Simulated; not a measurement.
# HfH4S4: a spread of methods and bases, part 2 of 2

Gaussian basis; the settings change from run to run. The steps go on from the part before.

**5. revPBE/def2-SVPD**

Options: D3(BJ) with three-body dispersion.

in.yaml

```yaml
crystal:
  periodic: [false, false, false]
  atoms:
    - {symbol: S, position_ang: [-0.452012, 0.945200, -2.188788]}
    - {symbol: Hf, position_ang: [0.000618, -0.000104, -0.000419]}
    - {symbol: S, position_ang: [2.382934, -0.314806, 0.335770]}
    - {symbol: S, position_ang: [-1.177883, -2.119184, 0.089805]}
    - {symbol: S, position_ang: [-0.751315, 1.488422, 1.762043]}
    - {symbol: H, position_ang: [-0.584375, 2.173858, -1.649474]}
    - {symbol: H, position_ang: [2.596864, -0.246771, -0.993735]}
    - {symbol: H, position_ang: [-0.136821, -2.690715, 0.728178]}
    - {symbol: H, position_ang: [-1.878010, 0.764112, 1.916629]}
basis:
  gaussian: {orbitals: def2-SVPD}
hamiltonian: {xc: {name: revPBE}, dispersion: d3bjatm}
```

Run with:

```sh
dft run in.yaml --threads 2 --pin off --events-out ev --progress --plain --max-ram 22528MiB --backend cpu
```

The program printed:

```text
Functional definition: revPBE
  name "revPBE"
  cite "Zhang & Yang, Phys. Rev. Lett. 80, 890 (1998) doi:10.1103/PhysRevLett.80.890"
  cite "Perdew, Burke & Ernzerhof, Phys. Rev. Lett. 77, 3865 (1996) doi:10.1103/PhysRevLett.77.3865"
  parameter kappa = 1.245
  parameter beta = 0.06672455060314922
  exchange = pbe_x(kappa = kappa, mu = beta*pi^2/3)
  correlation = pbe_c(beta = beta)
1656 factors; their error is unknown
mean field evaluation 1: about -44696.1181 eV, gradient 3.2e1 eV
mean field evaluation 2: about -44690.6462 eV, gradient 5.6e1 eV
mean field evaluation 4: about -44699.1373 eV, gradient 4.5e0 eV
mean field evaluation 8: about -44699.1995 eV, gradient 4.4e-2 eV
mean field evaluation 16: about -44699.1381 eV, gradient 1.4e-4 eV
mean field -44699.13806687 eV, -1642.6630257933 hartree, gradient 5.7e-5 eV, S^2 0.000000; 0 other end points of the search recorded, 0 dependent functions left out
reference -44699.13814757 eV, -1642.6630287591 hartree; 40, 40 occupied and 135, 135 virtual orbitals, 1656 factors
Total energy: -44699.82204588 eV, -1642.6881615584 hartree
```

Wall time 3.3 s (2 threads of AMD EPYC 7R13, shared host).

**6. PBE/def2-TZVP**

Set apart from the defaults: the search for lower states set to off.

in.yaml, as its differences from that of step 5:

```diff
@@ -13,3 +13,4 @@
 basis:
-  gaussian: {orbitals: def2-SVPD}
-hamiltonian: {xc: {name: revPBE}, dispersion: d3bjatm}
+  gaussian: {orbitals: def2-TZVP}
+hamiltonian: {xc: {name: PBE}}
+scf: {lower_state_search: off}
```

Same command.

The program printed:

```text
Functional definition: PBE
  name "PBE"
  cite "Perdew, Burke & Ernzerhof, Phys. Rev. Lett. 77, 3865 (1996) doi:10.1103/PhysRevLett.77.3865"
  parent pbe
  parameter kappa = 0.804
  parameter beta = 0.06672455060314922
  exchange = pbe_x(kappa = kappa, mu = beta*pi^2/3)
  correlation = pbe_c(beta = beta)
these checks for a lower state are left out or cut short: stability, starts, cluster_reference, orbital_swaps, neighbouring_geometries, increment
1565 factors; their error is unknown
mean field evaluation 1: about -44698.8787 eV, gradient 3.5e1 eV
mean field evaluation 2: about -44695.6211 eV, gradient 5.3e1 eV
mean field evaluation 4: about -44702.2724 eV, gradient 5.1e0 eV
mean field evaluation 8: about -44702.3465 eV, gradient 6.2e-2 eV
mean field evaluation 16: about -44702.3279 eV, gradient 1.1e-4 eV
mean field -44702.32786224 eV, -1642.7802486111 hartree, gradient 7.0e-6 eV, S^2 0.000000; 0 other end points of the search recorded, 0 dependent functions left out
reference -44702.32790283 eV, -1642.7802501029 hartree; 40, 40 occupied and 172, 172 virtual orbitals, 1565 factors
Total energy: -44702.32790283 eV, -1642.7802501029 hartree
Checks for a lower state left out: stability, starts, cluster_reference, orbital_swaps, neighbouring_geometries, increment
```

Wall time 2.1 s (2 threads of AMD EPYC 7R13, shared host).

**7. RPBE/def2-TZVP**

in.yaml, as its differences from that of step 6:

```diff
@@ -14,3 +14,2 @@
   gaussian: {orbitals: def2-TZVP}
-hamiltonian: {xc: {name: PBE}}
-scf: {lower_state_search: off}
+hamiltonian: {xc: {name: RPBE}}
```

Launched as before.

The program printed:

```text
Functional definition: RPBE
  name "RPBE"
  cite "Hammer, Hansen & Nørskov, Phys. Rev. B 59, 7413 (1999) doi:10.1103/PhysRevB.59.7413"
  cite "Perdew, Burke & Ernzerhof, Phys. Rev. Lett. 77, 3865 (1996) doi:10.1103/PhysRevLett.77.3865"
  parameter kappa = 0.804
  parameter beta = 0.06672455060314922
  exchange = rpbe_x(kappa = kappa, mu = beta*pi^2/3)
  correlation = pbe_c(beta = beta)
1565 factors; their error is unknown
mean field evaluation 1: about -44714.8294 eV, gradient 3.4e1 eV
mean field evaluation 2: about -44712.1049 eV, gradient 5.0e1 eV
mean field evaluation 4: about -44718.0492 eV, gradient 4.7e0 eV
mean field evaluation 8: about -44718.1121 eV, gradient 5.9e-2 eV
mean field evaluation 16: about -44718.0933 eV, gradient 9.6e-5 eV
mean field -44718.09331290 eV, -1643.3596182367 hartree, gradient 2.0e-5 eV, S^2 0.000000; 0 other end points of the search recorded, 0 dependent functions left out
reference -44718.09335377 eV, -1643.3596197388 hartree; 40, 40 occupied and 172, 172 virtual orbitals, 1565 factors
Total energy: -44718.09335377 eV, -1643.3596197388 hartree
```

Run time: 3.3 s. Hardware: 2 threads of AMD EPYC 7R13, shared host.

**8. CCSD(T)/def2-SVP**

Set apart from the defaults: correlated electrons set to outside_noble_gas, the search for lower states set to off.

in.yaml, as its differences from that of step 7:

```diff
@@ -13,3 +13,5 @@
 basis:
-  gaussian: {orbitals: def2-TZVP}
-hamiltonian: {xc: {name: RPBE}}
+  gaussian: {orbitals: def2-SVP}
+hamiltonian: {xc: {name: HF}}
+correlation: {method: ccsd_t, electrons: outside_noble_gas}
+scf: {lower_state_search: off}
```

Run with:

```sh
dft run in.yaml --threads 2 --pin off --events-out ev --progress --plain --max-ram 22528MiB --backend cuda --devices 0, --max-vram 18GiB
```

The program printed:

```text
Functional definition: HF
  name "HF"
  cite "Fock, Z. Phys. 61, 126 (1930) doi:10.1007/BF01340294"
  parent pbe
  exchange = exact_x
  correlation = 0
these checks for a lower state are left out or cut short: stability, starts, cluster_reference, orbital_swaps, neighbouring_geometries, increment
1172 factors; integrals over basis functions are off by at most 1.3e-3 eV
mean field evaluation 1: about -44613.1122 eV, gradient 2.9e1 eV
mean field evaluation 2: about -44613.1306 eV, gradient 2.9e1 eV
mean field evaluation 4: about -44616.2574 eV, gradient 3.6e0 eV
mean field evaluation 8: about -44616.3318 eV, gradient 6.0e-4 eV
mean field -44616.33182709 eV, -1639.6199526098 hartree, gradient 3.7e-6 eV, S^2 0.000000; 0 other end points of the search recorded, 0 dependent functions left out
24 core orbitals not correlated: weight in the atoms' cores, before any rotation towards them, 0.997 or more for the frozen orbitals, at most 0.002 for the correlated occupied ones
reference -44616.33182709 eV, -1639.6199526098 hartree; 16, 16 occupied and 84, 84 virtual orbitals, 1172 factors
second order -17.19442262 eV of doubles, -0.00000000 eV of singles
cycle   1  -18.12987845 eV  change   -9.4e-1 eV  update   1.4e-1
cycle   2  -18.61751675 eV  change   -4.9e-1 eV  update   4.9e-2
cycle   3  -18.79656164 eV  change   -1.8e-1 eV  update   2.7e-2
cycle   4  -18.79279163 eV  change    3.8e-3 eV  update   6.4e-3
cycle   5  -18.78950176 eV  change    3.3e-3 eV  update   2.4e-3
cycle   6  -18.78895767 eV  change    5.4e-4 eV  update   8.5e-4
cycle   7  -18.78891289 eV  change    4.5e-5 eV  update   3.0e-4
cycle   8  -18.78909402 eV  change   -1.8e-4 eV  update   9.5e-5
cycle   9  -18.78911673 eV  change   -2.3e-5 eV  update   3.2e-5
perturbative correction -0.70985726 eV, -0.0260867732 hartree
Total energy: -44635.83080108 eV, -1640.3365266870 hartree
Checks for a lower state left out: stability, starts, cluster_reference, orbital_swaps, neighbouring_geometries, increment
```

Run time: 3 s. Hardware: 1 × H100 (card shared with other runs) with 2 threads of AMD EPYC 7R13, shared host; peak host memory 0.81 GiB.

T1 0.018.

**9. HSE06/def2-SVP**

Options: finite nuclei, D3(BJ) with three-body dispersion.

in.yaml, as its differences from that of step 8:

```diff
@@ -13,5 +13,3 @@
 basis:
-  gaussian: {orbitals: def2-SVP}
-hamiltonian: {xc: {name: HF}}
-correlation: {method: ccsd_t, electrons: outside_noble_gas}
-scf: {lower_state_search: off}
+  gaussian: {orbitals: def2-SVP, nuclear_model: gaussian}
+hamiltonian: {xc: {name: HSE06}, dispersion: d3bjatm}
```

Run with:

```sh
dft run in.yaml --threads 2 --pin off --events-out ev --progress --plain --max-ram 22528MiB --backend cpu
```

The program printed:

```text
Functional definition: HSE06
  name "HSE06"
  cite "Heyd, Scuseria & Ernzerhof, J. Chem. Phys. 118, 8207 (2003) doi:10.1063/1.1564060"
  cite "Krukau, Vydrov, Izmaylov & Scuseria, J. Chem. Phys. 125, 224106 (2006) doi:10.1063/1.2404663"
  cite "Heyd & Scuseria, J. Chem. Phys. 120, 7274 (2004) doi:10.1063/1.1668634"
  cite "Ernzerhof & Perdew, J. Chem. Phys. 109, 3313 (1998) doi:10.1063/1.476928"
  cite "Perdew, Burke & Ernzerhof, Phys. Rev. Lett. 77, 3865 (1996) doi:10.1103/PhysRevLett.77.3865"
  parent pbe
  parameter a = 0.25
  parameter omega = 0.11/bohr
  # The whole range is PBE's own exchange, as in plane waves. The composition of these papers is wPBEh.
  exchange = pbe_x - a*pbe_x_sr(omega) + a*exact_x_sr(omega)
  correlation = pbe_c
1172 factors; integrals over basis functions are off by at most 1.3e-3 eV
107 factors; integrals over basis functions are off by at most 3.6e-7 eV
mean field evaluation 1: about -44687.0457 eV, gradient 2.4e1 eV
mean field evaluation 2: about -44683.7921 eV, gradient 4.2e1 eV
mean field evaluation 4: about -44688.6628 eV, gradient 1.5e0 eV
mean field evaluation 8: about -44688.7635 eV, gradient 6.6e-2 eV
mean field evaluation 16: about -44688.7635 eV, gradient 7.7e-5 eV
mean field -44688.76347156 eV, -1642.2817664480 hartree, gradient 7.7e-5 eV, S^2 0.000000; 0 other end points of the search recorded, 0 dependent functions left out
reference -44688.76354831 eV, -1642.2817692684 hartree; 40, 40 occupied and 84, 84 virtual orbitals, 1172 factors
Total energy: -44689.07289173 eV, -1642.2931374294 hartree
```

Wall time 2.9 s (2 threads of AMD EPYC 7R13, shared host).

**10. wPBEh/def2-mTZVPP**

Set apart from the defaults: a grid of angular degree 23, finite nuclei, the search for lower states set to light.

in.yaml, as its differences from that of step 9:

```diff
@@ -13,3 +13,4 @@
 basis:
-  gaussian: {orbitals: def2-SVP, nuclear_model: gaussian}
-hamiltonian: {xc: {name: HSE06}, dispersion: d3bjatm}
+  gaussian: {orbitals: def2-mTZVPP, final_grid: {core_spheres: 8, valence_spheres: 7, degree: 23}, nuclear_model: gaussian}
+hamiltonian: {xc: {name: wPBEh}}
+scf: {lower_state_search: light}
```

Same command.

The program printed:

```text
Functional definition: wPBEh
  name "wPBEh"
  cite "Heyd, Scuseria & Ernzerhof, J. Chem. Phys. 118, 8207 (2003) doi:10.1063/1.1564060"
  cite "Krukau, Vydrov, Izmaylov & Scuseria, J. Chem. Phys. 125, 224106 (2006) doi:10.1063/1.2404663"
  cite "Heyd & Scuseria, J. Chem. Phys. 120, 7274 (2004) doi:10.1063/1.1668634"
  cite "Ernzerhof & Perdew, J. Chem. Phys. 109, 3313 (1998) doi:10.1063/1.476928"
  cite "Perdew, Burke & Ernzerhof, Phys. Rev. Lett. 77, 3865 (1996) doi:10.1103/PhysRevLett.77.3865"
  parent pbe
  parameter a = 0.25
  parameter omega = 0.11/bohr
  exchange = wpbe_x - a*pbe_x_sr(omega) + a*exact_x_sr(omega)
  correlation = pbe_c
1641 factors; their error is unknown
134 factors; integrals over basis functions are off by at most 2.8e-7 eV
mean field evaluation 1: about -44703.2120 eV, gradient 2.9e1 eV
mean field evaluation 2: about -44699.6981 eV, gradient 4.8e1 eV
mean field evaluation 4: about -44705.5853 eV, gradient 2.6e0 eV
mean field evaluation 8: about -44705.8647 eV, gradient 4.0e-2 eV
mean field -44705.86469586 eV, -1642.9102248492 hartree, gradient 5.0e-5 eV, S^2 0.000000; 0 other end points of the search recorded, 0 dependent functions left out
reference -44705.86474392 eV, -1642.9102266154 hartree; 40, 40 occupied and 124, 124 virtual orbitals, 1641 factors
Total energy: -44705.86474392 eV, -1642.9102266154 hartree
```

Wall time 2.7 s (2 threads of AMD EPYC 7R13, shared host).

**11. The runs in one table**

| level | charge | multiplicity | geometry | functions | energy (eV) | time |
| --- | --- | --- | --- | --- | --- | --- |
| wB97X/def2-SVP | 0 | 1 | shaken | 124 | -44704.960 | 8.5 s |
| r2SCAN0/def2-SVP | 0 | 1 | relaxed | 124 | -44701.356 | 6 s |
| B2GP-PLYP/x2c-TZVPPall | 0 | 3 | shaken, point charge | 321 | -453816.142 | 44 s |
| revPBE/def2-SVPD | 0 | 1 | relaxed | 175 | -44699.822 | 3.3 s |
| PBE/def2-TZVP | 0 | 1 | relaxed | 212 | -44702.328 | 2.1 s |
| RPBE/def2-TZVP | 0 | 1 | relaxed | 212 | -44718.093 | 3.3 s |
| CCSD(T)/def2-SVP | 0 | 1 | relaxed | 124 | -44635.831 | 3 s |
| HSE06/def2-SVP | 0 | 1 | relaxed | 124 | -44689.073 | 2.9 s |
| wPBEh/def2-mTZVPP | 0 | 1 | relaxed | 164 | -44705.865 | 2.7 s |

**12. Outcome**

This closing draws on all 2 parts.

| quantity | value |
| --- | --- |
| runs | 9 |
| quickest | PBE/def2-TZVP, 2.1 s |
| slowest | B2GP-PLYP/x2c-TZVPPall, 44 s |
| spread of total energies, same state and geometry | 82.3 eV |

What this shows: B2GP-PLYP/x2c-TZVPPall took 21 times as long as PBE/def2-TZVP. The jobs differ in tasks and options as well as level. The totals spread over 82 eV; they can't be compared across methods or bases. At the PBE0-D4/def2-TZVP geometry and in the same state, runs without warnings or point charges leave forces up to 0.06 eV/Å (r2SCAN0/def2-SVP), against 2.7 eV/Å where the atoms were moved.
